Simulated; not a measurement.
# InGa3N4: element swaps in one structure

The task here is to estimate one member of a computed series from the others.

Computed with an electronic-structure code (DFT PBEsol, scalar-relativistic, plane waves, PAW, unless a step's input says otherwise).

**The system as given**

It takes space group P3m1 (No. 156, trigonal). The conventional cell has a = 3.264 Å, b = 3.264 Å, c = 10.713 Å, α = 90.00°, β = 90.00°, γ = 120.00°. In (site symmetry 3m) is surrounded by 4 N at 2.08 to 2.17 Å. Around Ga (site symmetry 3m) lie 4 N at 1.92 to 1.98 Å. Ga (site symmetry 3m) has 4 N at 1.95 to 1.98 Å in its first shell of neighbours. Around N (site symmetry 3m) lie 1 Ga at 1.92 Å and 3 In at 2.08 Å. N (site symmetry 3m) is surrounded by 4 Ga at 1.95 to 1.98 Å. N (site symmetry 3m) is surrounded by 3 Ga at 1.98 Å and 1 In at 2.17 Å.

Coordinates:

```
CELL_PARAMETERS angstrom
3.26399 0.00000 0.00000
-1.63199 2.82670 0.00000
0.00000 0.00000 10.71344
ATOMIC_POSITIONS crystal
In 0.00000 0.00000 0.99786
Ga 0.66667 0.33333 0.25936
Ga 0.66667 0.33333 0.73802
Ga 0.00000 0.00000 0.49855
N 0.66667 0.33333 0.07984
N 0.66667 0.33333 0.55610
N 0.00000 0.00000 0.31671
N 0.00000 0.00000 0.79536
```

It goes back to an entry of the Materials Project, which need not be the stable form.

It is the result of an earlier relaxation at this level (volume 12.36 Å³/atom; gap on the mesh: 0.68 eV).

Set-up of the first run:

File input.yaml:

```yaml
crystal:
  lattice:
    - [3.4443818834, 0.0, 0.0]
    - [-1.7221909417, 2.9829222114, 0.0]
    - [0.0, 0.0, 11.3055601512]
  atoms:
    - { symbol: In, position: [0.0, 0.0, 0.9978595314] }
    - { symbol: Tl, position: [0.6666666667, 0.3333333333, 0.2593647527] }
    - { symbol: Tl, position: [0.6666666667, 0.3333333333, 0.7380161631] }
    - { symbol: Tl, position: [0.0, 0.0, 0.4985515034] }
    - { symbol: "N", position: [0.6666666667, 0.3333333333, 0.0798371275] }
    - { symbol: "N", position: [0.6666666667, 0.3333333333, 0.5561001565] }
    - { symbol: "N", position: [0.0, 0.0, 0.3167078635] }
    - { symbol: "N", position: [0.0, 0.0, 0.7953639019] }
basis:
  ecutwfc: 420
kpoints:
  mp_grid: { grid: [6, 6, 2] }
hamiltonian:
  xc: pbesol
scf:
  occupations: { method: gaussian, width: 0.1 }
output:
  forces: true
  stress: true
  eigenvalues: true
```

Launch:

```console
dft run input.yaml --threads 2 --pin off --max-ram 5120MiB --backend cpu --events-out ev --progress --plain --runs-dir out
```

Among the steps run: Probe: one point at the start (Tl3InN4); Rough relaxation on the coarse mesh (Tl3InN4); Relaxing cell and atoms (Tl3InN4).

One of the session's tables, all rows but one given; the rest of the session is left out.

Lengths are those of the vectors of the cell that was run:

```
           swap  volume (Å³/atom)  a (Å)  b (Å)   c (Å)
           none             12.36  3.264  3.264  10.713
         In → Y                 ?      ?      ?       ?
Ga → Al, N → Sb             30.44  4.402  4.402  14.514
        Ga → Tl             16.91  3.637  3.637  11.810
```

Q: Estimate the row for In → Y from the others.

As computed: volume (Å³/atom): 12.87; a (Å): 3.310; b (Å): 3.310; c (Å): 10.855. In the column «volume (Å³/atom)» it lies between none (12.36) and Ga → Tl (16.91).

Lengths are those of the computed cell. Rows of earlier swaps come from the sessions before.

Cost: 7 of the runs behind this (inputs of 8 atoms) took 3.4 s to 3.4 min of wall time each (median 66 s), on 2 threads of Arm Neoverse V1. For example: PBEsol single point, 3.4 s; PBEsol cell relaxation (4 runs), 34 s to 3.4 min each. The times give a sense of scale, and aren't a controlled comparison. The hosts were shared, so the times are rough. The program was a development build.
